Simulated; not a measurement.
# ZrHg: biaxial against axial strain, part 3 of 3

The task, for ZrHg: strain the cell in the xy plane and along z independently.

DFT PBEsol, scalar-relativistic, plane waves, PAW. The steps go on from the part before.

## Step 23: At p = 0.080, q = 0.040

Input file input.yaml:

```yaml
crystal:
  lattice:
    - [3.39876, 0.0, 0.0]
    - [0.0, 3.39876, 0.0]
    - [0.0, 0.0, 4.3368]
  atoms:
    - { symbol: Zr, position: [0.5, 0.5, 0.5] }
    - { symbol: Hg, position: [0.0, 0.0, 0.0] }
basis:
  ecutwfc: 420
kpoints:
  mp_grid: { grid: [16, 16, 12] }
hamiltonian:
  xc: pbesol
scf:
  occupations: { method: gaussian, width: 0.15 }
output:
  forces: true
  stress: true
  eigenvalues: true
```

Launch:

```sh
> dft run input.yaml --threads 1 --pin off --max-ram 2560MiB --backend cpu --events-out ev --progress --plain --runs-dir out
```

The log of the run, cut to the lines that bear on the results:

```text
Warning: RAYON_NUM_THREADS=1 ignored (pool sized by the plan → 1); use --threads N
[...]
Pseudopotentials: kind: paw
Pseudopotential: Zr, paw, valence charge 12, recommended cutoff 420 eV (normal), Zr.paw
Pseudopotential: Hg, paw, valence charge 20, recommended cutoff 420 eV (normal), Hg.paw
Functional definition: PBEsol
[...]
Crystal: 2 atoms, lattice volume = 50.097 Å³
[...]
--- Stress (GPa, compression-positive) ---
      -14.734098       0.000000       0.000000
        0.000000     -14.734098       0.000000
        0.000000       0.000000     -14.083564
  P = ⅓ Tr σ = -14.5173 GPa (-145.173 kbar)
--- Band table (eV; the first three rows and the last of 315) ---
  k-point 0: bands = ["-101.7522", "-50.1083", "-50.1008", "-50.1008", "-36.1435", "-14.2320", "-13.9388", "-13.9388", "5.5083", "5.8782", "6.0852", "6.5926", "6.5926", "6.8498", "12.6818", "12.8055", "14.9769", "15.7628", "15.7628", "16.4649"]
[...]
```

Wall time 14 s (1 thread of Arm Neoverse V1, shared host); peak memory 0.51 GiB.

## Step 24: At p = -0.040, q = -0.040

Changes to input.yaml since step 23:

```diff
@@ -2,5 +2,5 @@
   lattice:
-    - [3.39876, 0.0, 0.0]
-    - [0.0, 3.39876, 0.0]
-    - [0.0, 0.0, 4.3368]
+    - [3.02112, 0.0, 0.0]
+    - [0.0, 3.02112, 0.0]
+    - [0.0, 0.0, 4.0032]
   atoms:
```

Launch:

```sh
> dft run input.yaml --threads 1 --pin off --max-ram 2560MiB --backend cpu --events-out ev --progress --plain --runs-dir out
```

The log of the run, cut to the lines that bear on the results:

```text
[...]
SCF converged after 6 iterations
Free energy (F): -17797.049747 eV
[...]
E sigma→0 (E₀):  -17797.039651 eV
Entropy (-TS):   -0.020191 eV (-10.096 meV/atom)
Fermi energy:    19.443349 eV
[...]
--- Forces (eV/Å), atoms counted from 1 ---
  atom   1  Zr     0.00000000     0.00000000     0.00000000
  atom   2  Hg     0.00000000     0.00000000     0.00000000
[...]
--- Stress (GPa, compression-positive) ---
       16.668435       0.000000       0.000000
        0.000000      16.668435       0.000000
        0.000000       0.000000      20.547295
  P = ⅓ Tr σ = 17.9614 GPa (179.614 kbar)
--- Band table (eV; the first three rows and the last of 315) ---
  k-point 0: bands = ["-96.3698", "-44.7390", "-44.7104", "-44.7104", "-29.0899", "-7.3214", "-6.7148", "-6.7148", "9.6890", "10.4487", "10.8964", "11.9484", "11.9484", "12.5125", "18.4887", "18.9768", "21.3806", "23.3335", "23.3335", "24.4261"]
[...]
```

It took 11 s on 1 thread of Arm Neoverse V1, shared host; peak memory 0.46 GiB.

## Step 25: At p = -0.040, q = 0.040

Changes to input.yaml since step 24:

```diff
@@ -4,3 +4,3 @@
     - [0.0, 3.02112, 0.0]
-    - [0.0, 0.0, 4.0032]
+    - [0.0, 0.0, 4.3368]
   atoms:
```

Launch:

```sh
> dft run input.yaml --threads 1 --pin off --max-ram 2560MiB --backend cpu --events-out ev --progress --plain --runs-dir out
```

The log of the run, cut to the lines that bear on the results:

```text
[...]
SCF converged after 6 iterations
Free energy (F): -17797.251587 eV
[...]
E sigma→0 (E₀):  -17797.240510 eV
Entropy (-TS):   -0.022153 eV (-11.076 meV/atom)
Fermi energy:    17.705752 eV
[...]
--- Forces (eV/Å), atoms counted from 1 ---
  atom   1  Zr     0.00000000     0.00000000     0.00000000
  atom   2  Hg     0.00000000     0.00000000     0.00000000
[...]
--- Stress (GPa, compression-positive) ---
        4.928833       0.000000       0.000000
        0.000000       4.928833       0.000000
        0.000000       0.000000       1.917821
  P = ⅓ Tr σ = 3.9252 GPa (39.252 kbar)
--- Band table (eV; the first three rows and the last of 315) ---
  k-point 0: bands = ["-97.8954", "-46.2581", "-46.2292", "-46.2292", "-31.0154", "-9.2335", "-8.5965", "-8.5965", "8.3565", "9.0590", "9.5884", "10.5430", "10.5430", "11.0781", "16.6216", "16.7936", "18.5835", "21.3334", "21.3334", "22.6270"]
[...]
```

Wall time 12 s (1 thread of Arm Neoverse V1, shared host); peak memory 0.47 GiB.

## Step 26: Point p = 0.040, q = -0.040

Changes to input.yaml since step 25:

```diff
@@ -2,5 +2,5 @@
   lattice:
-    - [3.02112, 0.0, 0.0]
-    - [0.0, 3.02112, 0.0]
-    - [0.0, 0.0, 4.3368]
+    - [3.27288, 0.0, 0.0]
+    - [0.0, 3.27288, 0.0]
+    - [0.0, 0.0, 4.0032]
   atoms:
```

Launch:

```sh
> dft run input.yaml --threads 1 --pin off --max-ram 2560MiB --backend cpu --events-out ev --progress --plain --runs-dir out
```

The log of the run, cut to the lines that bear on the results:

```text
[...]
SCF converged after 6 iterations
Free energy (F): -17797.223593 eV
[...]
E sigma→0 (E₀):  -17797.211157 eV
Entropy (-TS):   -0.024871 eV (-12.436 meV/atom)
Fermi energy:    16.057194 eV
[...]
--- Forces (eV/Å), atoms counted from 1 ---
  atom   1  Zr    -0.00000000    -0.00000000     0.00000000
  atom   2  Hg    -0.00000000     0.00000000     0.00000000
[...]
--- Stress (GPa, compression-positive) ---
       -4.824038       0.000000       0.000000
        0.000000      -4.824038       0.000000
        0.000000       0.000000      -2.223209
  P = ⅓ Tr σ = -3.9571 GPa (-39.571 kbar)
--- Band table (eV; the first three rows and the last of 315) ---
  k-point 0: bands = ["-99.2829", "-47.6403", "-47.6295", "-47.6295", "-32.9197", "-11.0335", "-10.7136", "-10.7136", "7.4673", "8.0705", "8.2755", "9.0144", "9.0144", "9.3398", "15.4868", "15.8117", "18.5258", "19.1548", "19.1548", "19.8371"]
[...]
```

It took 15 s on 1 thread of Arm Neoverse V1, shared host; peak memory 0.49 GiB.

## Step 27: p = 0.040, q = 0.040

Changes to input.yaml since step 26:

```diff
@@ -4,3 +4,3 @@
     - [0.0, 3.27288, 0.0]
-    - [0.0, 0.0, 4.0032]
+    - [0.0, 0.0, 4.3368]
   atoms:
```

Launch:

```sh
> dft run input.yaml --threads 1 --pin off --max-ram 2560MiB --backend cpu --events-out ev --progress --plain --runs-dir out
```

The log of the run, cut to the lines that bear on the results:

```text
[...]
SCF converged after 6 iterations
Free energy (F): -17797.072078 eV
[...]
E sigma→0 (E₀):  -17797.058189 eV
Entropy (-TS):   -0.027778 eV (-13.889 meV/atom)
Fermi energy:    14.534108 eV
[...]
--- Forces (eV/Å), atoms counted from 1 ---
  atom   1  Zr     0.00000000     0.00000000     0.00000000
  atom   2  Hg    -0.00000000     0.00000000     0.00000000
[...]
--- Stress (GPa, compression-positive) ---
      -10.840547       0.000000       0.000000
        0.000000     -10.840547       0.000000
        0.000000       0.000000     -10.837101
  P = ⅓ Tr σ = -10.8394 GPa (-108.394 kbar)
--- Band table (eV; the first three rows and the last of 315) ---
  k-point 0: bands = ["-100.6045", "-48.9611", "-48.9489", "-48.9489", "-34.6056", "-12.7324", "-12.3582", "-12.3582", "6.3620", "6.8519", "7.1269", "7.7599", "7.7599", "8.0928", "13.8661", "13.9999", "16.0146", "17.4045", "17.4045", "18.2672"]
[...]
```

Wall time 17 s (1 thread of Arm Neoverse V1, shared host); peak memory 0.5 GiB.

## Step 28: All points together

Energy above the undisturbed cell in meV/atom; points alike by symmetry are filled in, and a dash was not computed:

```csv
p \ q,-0.080,-0.040,0.000,0.040,0.080
-0.080,556.8,349.5,211.4,129.4,91.8
-0.040,240.0,113.5,41.0,12.6,19.8
0.000,77.5,18.5,0.0,15.0,57.0
0.040,29.2,26.6,52.5,102.4,171.8
0.080,66.9,110.2,172.0,249.7,340.4
```

Pressure in GPa:

```csv
p \ q,-0.080,-0.040,0.000,0.040,0.080
-0.080,50.2,36.6,25.9,17.3,10.5
-0.040,28.0,18.0,10.1,3.9,-0.9
0.000,12.3,5.0,-0.7,-5.0,-8.3
0.040,1.2,-4.0,-7.9,-10.8,-13.0
0.080,-6.6,-10.0,-12.6,-14.5,-15.8
```

## Step 29: Summary of results

What follows sums up all 3 parts.

| quantity | value |
| --- | --- |
| highest point | 556.8 meV/atom at (p, q) = (-0.080, -0.080) |
| lowest point away from the origin | 12.6 meV/atom at (-0.040, 0.040) |

In words: The undisturbed cell is the lowest computed point. At |p| = |q| = 0.080, points where p and q have the same sign cost 448.6 meV/atom on average, those of opposite sign 79.4: stretching in the plane is cheaper with a contraction along z. Spin-orbit coupling is left out for Hg.
